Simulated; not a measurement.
# SrOs4As12 (Im-3): from the listed cell to zero pressure

Where does the pressure of SrOs4As12 (Im-3) vanish?

Computed with an electronic-structure code (DFT r²SCAN and PBE (the runs whose input is shown use PBE), scalar-relativistic, plane waves, PAW).

### 1 The starting structure

Symmetry: Im-3, No. 204, cubic system. Conventional cell: a = 8.561 Å, b = 8.561 Å, c = 8.561 Å, α = 90.00°, β = 90.00°, γ = 90.00°. Sr (site symmetry m-3) is surrounded by 12 As at 3.25 Å and 8 Os at 3.71 Å. As (site symmetry m) is surrounded by 2 Os at 2.46 Å and 2 As at 2.56 to 2.58 Å and 1 Sr at 3.25 Å. Around Os (site symmetry -3) lie 6 As at 2.46 Å.

As a file:

```cif
data_structure
_symmetry_space_group_name_H-M 'Im-3'
_symmetry_Int_Tables_number 204
_cell_length_a 8.5610
_cell_length_b 8.5610
_cell_length_c 8.5610
_cell_angle_alpha 90.000
_cell_angle_beta 90.000
_cell_angle_gamma 90.000
_cell_volume 627.44
loop_
_atom_site_label
_atom_site_type_symbol
_atom_site_symmetry_multiplicity
_atom_site_Wyckoff_symbol
_atom_site_fract_x
_atom_site_fract_y
_atom_site_fract_z
_atom_site_occupancy
Sr1 Sr 2 a 0.00000 0.00000 0.00000 1
As1 As 24 g 0.35035 0.50000 0.84906 1
Os1 Os 8 c 0.25000 0.25000 0.75000 1
```

### 2 First run, at the start cell

Input file input.yaml:

```yaml
crystal:
  lattice:
    - [-4.2805, 4.2805, 4.2805]
    - [4.2805, -4.2805, 4.2805]
    - [4.2805, 4.2805, -4.2805]
  atoms:
    - { symbol: Sr, position: [0.0, 0.0, 0.0] }
    - { symbol: As, position: [0.34906459, 0.19941675, 0.85035216] }
    - { symbol: As, position: [0.65093541, 0.80058325, 0.14964784] }
    - { symbol: As, position: [0.65093541, 0.50128757, 0.85035216] }
    - { symbol: As, position: [0.34906459, 0.49871243, 0.14964784] }
    - { symbol: As, position: [0.19941675, 0.85035216, 0.34906459] }
    - { symbol: As, position: [0.80058325, 0.14964784, 0.65093541] }
    - { symbol: As, position: [0.50128757, 0.85035216, 0.65093541] }
    - { symbol: As, position: [0.49871243, 0.14964784, 0.34906459] }
    - { symbol: As, position: [0.85035216, 0.34906459, 0.19941675] }
    - { symbol: As, position: [0.14964784, 0.65093541, 0.80058325] }
    - { symbol: As, position: [0.85035216, 0.65093541, 0.50128757] }
    - { symbol: As, position: [0.14964784, 0.34906459, 0.49871243] }
    - { symbol: Os, position: [0.0, 0.0, 0.5] }
    - { symbol: Os, position: [0.5, 0.0, 0.0] }
    - { symbol: Os, position: [0.0, 0.5, 0.0] }
    - { symbol: Os, position: [0.5, 0.5, 0.5] }
basis:
  ecutwfc: 420
  ecutrho_ratio: 4
kpoints:
  mp_grid: { grid: [4, 4, 4] }
hamiltonian:
  xc: pbe
scf:
  occupations: { method: gaussian, width: 0.05 }
output:
  forces: true
  stress: true
  eigenvalues: true
relax:
  f_tol: 0.03
  max_steps: 60
  cell: { stress_tol: 0.3 }
```

On the command line:

```bash
$ dft run input.yaml --threads 4 --pin off --max-ram 10240MiB --backend cpu --events-out ev --progress --plain --runs-dir out
```

Further steps of the session: Another level, run 2; Volume adjusted, run 3; A new volume, run 4.

**Question.** What will these runs give? Wanted: volume; pressure; conventional cell; gap on the mesh.

**Answer**, as computed:

| quantity | value |
| --- | --- |
| volume | 18.592 Å³/atom |
| pressure | 0.02 GPa |
| conventional cell | a = 8.582 Å, b = 8.582 Å, c = 8.582 Å, α = 90.00°, β = 90.00°, γ = 90.00° |
| gap on the mesh | none (metal) |

What this shows: The volume went from 18.45 to 18.59 Å³/atom (+0.7 %), where 0.02 GPa is left. Measured lattice constant a of SrOs4As12: 8.561 Å (powder; quoted in “Suppression of ferromagnetic spin fluctuations in the filled skutterudite superconductor SrOs4As12 revealed by 75As NMR-NQR measurements”, 2019, arxiv:1908.07923). This calculation gives 8.582 Å (+0.2 %). The calculation has no thermal expansion or zero-point motion. Spin–orbit coupling is left out, though the cell holds Os; in elements this heavy it can shift levels and gaps by tenths of an eV.

**Sources of the measured values.**

SrOs$_4$As$_{12}$ is a body-centred cubic filled skutterudite, space group $Im\bar{3}$. The measurements were made on polycrystalline material synthesised at high pressure. X-ray diffraction gave a lattice constant of 8.561 Å, and the compound becomes superconducting at about 4.8 K; both values are quoted from earlier work [1]. Zero-point motion makes the measured cell slightly larger than that of a static lattice.

At 4.3 K, the field-swept $^{75}$As NMR powder spectrum is reasonably reproduced by a simulation with zero Knight shift, $\nu_Q = eQV_{zz}/2h = 60.1$ MHz and asymmetry parameter $\eta = 0.45$ for the As 24g site [1]. The zero-field NQR line, extrapolated to 0 K with a $T^{3/2}$ law, lies at 62.14 MHz [1]. This frequency contains the factor $\sqrt{1+\eta^2/3}$, which accounts for its difference from $\nu_Q$. A field gradient derived from either frequency depends on the nuclear quadrupole moment adopted: the source lists 0.29 barn [1], whereas newer evaluations give roughly 0.31 barn.

The field dependence of the lower edge of the NQR spectrum at 10 K gave a Knight shift of $-1.2 \pm 2.5$ %, using a coefficient taken from SrFe$_4$As$_{12}$ [1]; this is indistinguishable from zero.

Sources

[1] "Suppression of ferromagnetic spin fluctuations in the filled skutterudite superconductor SrOs4As12 revealed by 75As NMR-NQR measurements" (2019, arXiv:1908.07923)

From “Suppression of ferromagnetic spin fluctuations in the filled skutterudite superconductor SrOs4As12 revealed by 75As NMR-NQR measurements”, 2019, arxiv:1908.07923, for a powder of SrOs4As12: lattice constant a 8.561 Å.

Wall-clock times with 17 atoms in the input: PBE cell relaxation, 31 s; r2SCAN relaxation (3 runs), 71 s to 1.7 min each. They ran on 4 threads of Arm Neoverse V2. This isn't a like-for-like benchmark. The hosts were shared, and the program was a development build.
